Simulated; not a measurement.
**SnMe2 (C₂H₆Sn): single points with varied inputs**

Aim: run SnMe2 (C₂H₆Sn) under a spread of inputs, and see what each costs and gives.

Computed with an electronic-structure code, Gaussian basis. Level: the settings change from run to run.

**1. The geometry**

The geometry comes from an earlier relaxation with PBE0-D4 in a triple-zeta def2 set; it is a stationary point, not always the lowest conformer. Sn takes a core potential in def2 sets; no spin-orbit term is included.

9 atoms, charge 0, spin multiplicity 1.

Atoms are counted from 1 here; the program's logs count them from 0.

Bond lengths: Sn1–C2 2.190 Å, Sn1–C6 2.190 Å, C2–H3 1.095 Å, C2–H4 1.095 Å, C2–H5 1.090 Å, C6–H7 1.095 Å, C6–H8 1.095 Å, C6–H9 1.090 Å. Angles: C2–Sn1–C6 93.0°, Sn1–C2–H3 109.2°, Sn1–C2–H4 109.5°, Sn1–C2–H5 112.9°, H3–C2–H4 107.1°, H3–C2–H5 108.9°, H4–C2–H5 109.1°, Sn1–C6–H7 109.1°, Sn1–C6–H8 109.7°, Sn1–C6–H9 112.9°, H7–C6–H8 107.1°, H7–C6–H9 108.9°, H8–C6–H9 109.1°.

**2. BHLYP/def2-SVP**

Options: a point charge of 2.00 e beside it, D4 dispersion, the search for lower states set to light.

in.yaml reads:

```yaml
crystal:
  periodic: [false, false, false]
  atoms:
    - {symbol: Sn, position_ang: [0.003173, 0.011591, -1.528500]}
    - {symbol: C, position_ang: [1.588308, -0.012661, -0.017287]}
    - {symbol: H, position_ang: [1.487316, -0.914116, 0.596335]}
    - {symbol: H, position_ang: [1.470003, 0.846189, 0.651359]}
    - {symbol: H, position_ang: [2.587982, 0.009156, -0.451843]}
    - {symbol: C, position_ang: [-1.588181, 0.011674, -0.023626]}
    - {symbol: H, position_ang: [-1.498490, 0.913036, 0.592132]}
    - {symbol: H, position_ang: [-1.464292, -0.847135, 0.643833]}
    - {symbol: H, position_ang: [-2.585830, -0.017733, -0.462394]}
basis:
  gaussian: {orbitals: def2-SVP, point_charges: [{charge: 2.00, position_ang: [6.634, 0.865, 0.752]}]}
hamiltonian: {xc: {name: BHLYP}, dispersion: d4}
scf: {lower_state_search: light}
output: {forces: true}
```

On the command line:

```console
dft run in.yaml --threads 4 --pin off --events-out ev --progress --plain --max-ram 3916MiB
```

The program printed (excerpt; [...] marks lines left out):

```text
Functional definition: BHLYP
  name "BHLYP"
  cite "Becke, J. Chem. Phys. 98, 1372 (1993) doi:10.1063/1.464304"
  cite "Becke, Phys. Rev. A 38, 3098 (1988) doi:10.1103/PhysRevA.38.3098"
  cite "Lee, Yang & Parr, Phys. Rev. B 37, 785 (1988) doi:10.1103/PhysRevB.37.785"
[...]
948 factors; integrals over basis functions are off by at most 1.5e-3 eV
[...]
mean field -7997.86492084 eV, -293.9161146935 hartree, gradient 2.6e-5 eV, S^2 0.000000; 0 other end points of the search recorded, 0 dependent functions left out
[...]
reference -7997.86507344 eV, -293.9161203011 hartree; 20, 20 occupied and 64, 64 virtual orbitals, 948 factors
Total energy: -7998.08555329 eV, -293.9242227862 hartree
Atom 0 at     0.003173     0.011591    -1.528500 Å, force    -0.569381     0.003307    -0.584185 eV/Å
Atom 1 at     1.588308    -0.012661    -0.017287 Å, force     0.317130     0.028260     0.649523 eV/Å
Atom 2 at     1.487316    -0.914116     0.596335 Å, force     0.019995    -0.048388     0.026863 eV/Å
Atom 3 at     1.470003     0.846189     0.651359 Å, force    -0.022597     0.073766     0.065827 eV/Å
Atom 4 at     2.587982     0.009156    -0.451843 Å, force     0.307323    -0.011441    -0.163494 eV/Å
Atom 5 at    -1.588181     0.011674    -0.023626 Å, force     0.171419    -0.009645     0.042012 eV/Å
Atom 6 at    -1.498490     0.913036     0.592132 Å, force    -0.030020     0.044947     0.011126 eV/Å
Atom 7 at    -1.464292    -0.847135     0.643833 Å, force    -0.036970    -0.041725     0.013056 eV/Å
Atom 8 at    -2.585830    -0.017733    -0.462394 Å, force    -0.000049    -0.002546    -0.034880 eV/Å
Dipole moment:    -0.483804    -0.042077    -0.038972 e Å
```

Run time: 1.1 s. Hardware: 4 threads of Arm Neoverse V2, shared host.

Largest force 0.816 eV/Å, dipole 2.34 D.

**3. RPBE/def2-SVPD**

This run has multiplicity 3, restricted open-shell orbitals, atoms shaken by 0.03 Å, D3(BJ) with three-body dispersion, the search for lower states set to full.

in.yaml reads:

```yaml
crystal:
  periodic: [false, false, false]
  atoms:
    - {symbol: Sn, position_ang: [0.069386, -0.049606, -1.524920]}
    - {symbol: C, position_ang: [1.588862, -0.018804, -0.031393]}
    - {symbol: H, position_ang: [1.413818, -0.970456, 0.533916]}
    - {symbol: H, position_ang: [1.445532, 0.813916, 0.691366]}
    - {symbol: H, position_ang: [2.612108, 0.054896, -0.441248]}
    - {symbol: C, position_ang: [-1.591852, 0.023169, -0.038535]}
    - {symbol: H, position_ang: [-1.487107, 0.882085, 0.522620]}
    - {symbol: H, position_ang: [-1.442801, -0.843953, 0.644014]}
    - {symbol: H, position_ang: [-2.604636, -0.012548, -0.461495]}
basis:
  gaussian: {orbitals: def2-SVPD}
magnetization: {spin_polarized: false, initial_magnetization: 2}
hamiltonian: {xc: {name: RPBE}, dispersion: d3bjatm}
scf: {lower_state_search: full}
```

Same command.

The program printed (excerpt; [...] marks lines left out):

```text
Functional definition: RPBE
  name "RPBE"
  cite "Hammer, Hansen & Nørskov, Phys. Rev. B 59, 7413 (1999) doi:10.1103/PhysRevB.59.7413"
  cite "Perdew, Burke & Ernzerhof, Phys. Rev. Lett. 77, 3865 (1996) doi:10.1103/PhysRevLett.77.3865"
[...]
1075 factors; their error is unknown
[...]
mean field -8001.45727618 eV, -294.0481313170 hartree, gradient 4.3e-5 eV, S^2 2.000000; 7 other end points of the search recorded, 0 dependent functions left out
reference -8001.45732133 eV, -294.0481329763 hartree; 21, 19 occupied and 99, 101 virtual orbitals, 1075 factors
Total energy: -8002.55222266 eV, -294.0883698579 hartree
```

Run time: 6.5 s. Hardware: 4 threads of Arm Neoverse V2, shared host.

**4. wB97M-V/def2-SVPD**

Options: atoms shaken by 0.03 Å, density fitting with def2-universal-jkfit, the search for lower states set to off.

in.yaml reads:

```yaml
crystal:
  periodic: [false, false, false]
  atoms:
    - {symbol: Sn, position_ang: [0.011372, -0.032082, -1.511687]}
    - {symbol: C, position_ang: [1.632941, -0.017460, -0.048722]}
    - {symbol: H, position_ang: [1.461619, -0.964995, 0.595307]}
    - {symbol: H, position_ang: [1.499390, 0.864368, 0.581967]}
    - {symbol: H, position_ang: [2.555725, 0.028391, -0.482636]}
    - {symbol: C, position_ang: [-1.611464, -0.015740, -0.033798]}
    - {symbol: H, position_ang: [-1.495475, 0.955309, 0.563451]}
    - {symbol: H, position_ang: [-1.515496, -0.840338, 0.716021]}
    - {symbol: H, position_ang: [-2.580805, 0.020647, -0.506250]}
basis:
  gaussian: {orbitals: def2-SVPD, fitting: {mean_field: def2-universal-jkfit}}
hamiltonian: {xc: {name: wB97M-V}}
scf: {lower_state_search: off}
output: {forces: true}
```

Launched as before.

The program printed (excerpt; [...] marks lines left out):

```text
Functional definition: wB97M-V
  name "wB97M-V"
  cite "Mardirossian & Head-Gordon, J. Chem. Phys. 144, 214110 (2016) doi:10.1063/1.4952647"
  cite "Becke, J. Chem. Phys. 107, 8554 (1997) doi:10.1063/1.475007"
  cite "Vydrov & Van Voorhis, J. Chem. Phys. 133, 244103 (2010) doi:10.1063/1.3521275"
  # Of w^i u^j: cxij and so on, Table III.
[...]
  gx(w, u) = 1 - cx + cx01*u + cx10*w
  gss(w, u) = css00 + css04*u^4 + css10*w + css20*w^2 + css43*w^4*u^3
  gos(w, u) = cos00 + cos10*w + (cos20 + cos21*u)*w^2 + (cos60 + cos61*u)*w^6
[...]
      + integral(e_c_pw_mod_opposite_spin*gos(b97_w_opposite, b97_u_opposite)) + vv10(b, c)
[...]
476 factors; integrals over basis functions are off by at most 2.9e-1 eV
476 factors; integrals over basis functions are off by at most 6.4e-5 eV
[...]
Atom 0 at     0.011372    -0.032082    -1.511687 Å, force    -0.107630    -0.008981    -0.295533 eV/Å
Atom 1 at     1.632941    -0.017460    -0.048722 Å, force    -3.376705    -1.337259     1.827106 eV/Å
Atom 2 at     1.461619    -0.964995     0.595307 Å, force     0.541825     1.368968    -0.764549 eV/Å
Atom 3 at     1.499390     0.864368     0.581967 Å, force    -0.060448     0.113994     0.381450 eV/Å
Atom 4 at     2.555725     0.028391    -0.482636 Å, force     2.902402    -0.173280    -1.207425 eV/Å
Atom 5 at    -1.611464    -0.015740    -0.033798 Å, force     1.049694     0.896741     1.209567 eV/Å
Atom 6 at    -1.495475     0.955309     0.563451 Å, force    -0.114043    -1.011208    -0.573493 eV/Å
Atom 7 at    -1.515496    -0.840338     0.716021 Å, force    -0.226613     0.375003    -0.457037 eV/Å
Atom 8 at    -2.580805     0.020647    -0.506250 Å, force    -0.608482    -0.223978    -0.120087 eV/Å
Dipole moment:     0.013560     0.009289     0.062333 e Å
Checks for a lower state left out: stability, starts, cluster_reference, orbital_swaps, neighbouring_geometries, increment
```

It took 2.8 s on 4 threads of Arm Neoverse V2, shared host.

Largest force 4.066 eV/Å, dipole 0.31 D.

**5. The runs in one table**

```tsv
level	charge	multiplicity	geometry	functions	energy (eV)	time
BHLYP/def2-SVP	0	1	relaxed, point charge	84	-7998.086	1.1 s
RPBE/def2-SVPD	0	3	shaken	120	-8002.552	6.5 s
wB97M-V/def2-SVPD	0	1	shaken	120	-7997.998	2.8 s
```

**6. Summary of results**

```
quantity                  value
    runs                      3
quickest  BHLYP/def2-SVP, 1.1 s
 slowest  RPBE/def2-SVPD, 6.5 s
```

The runs differ in state or geometry as well as level, so their energies can't be set against each other. RPBE/def2-SVPD took 6 times as long as BHLYP/def2-SVP. The jobs differ in tasks and options as well as level.
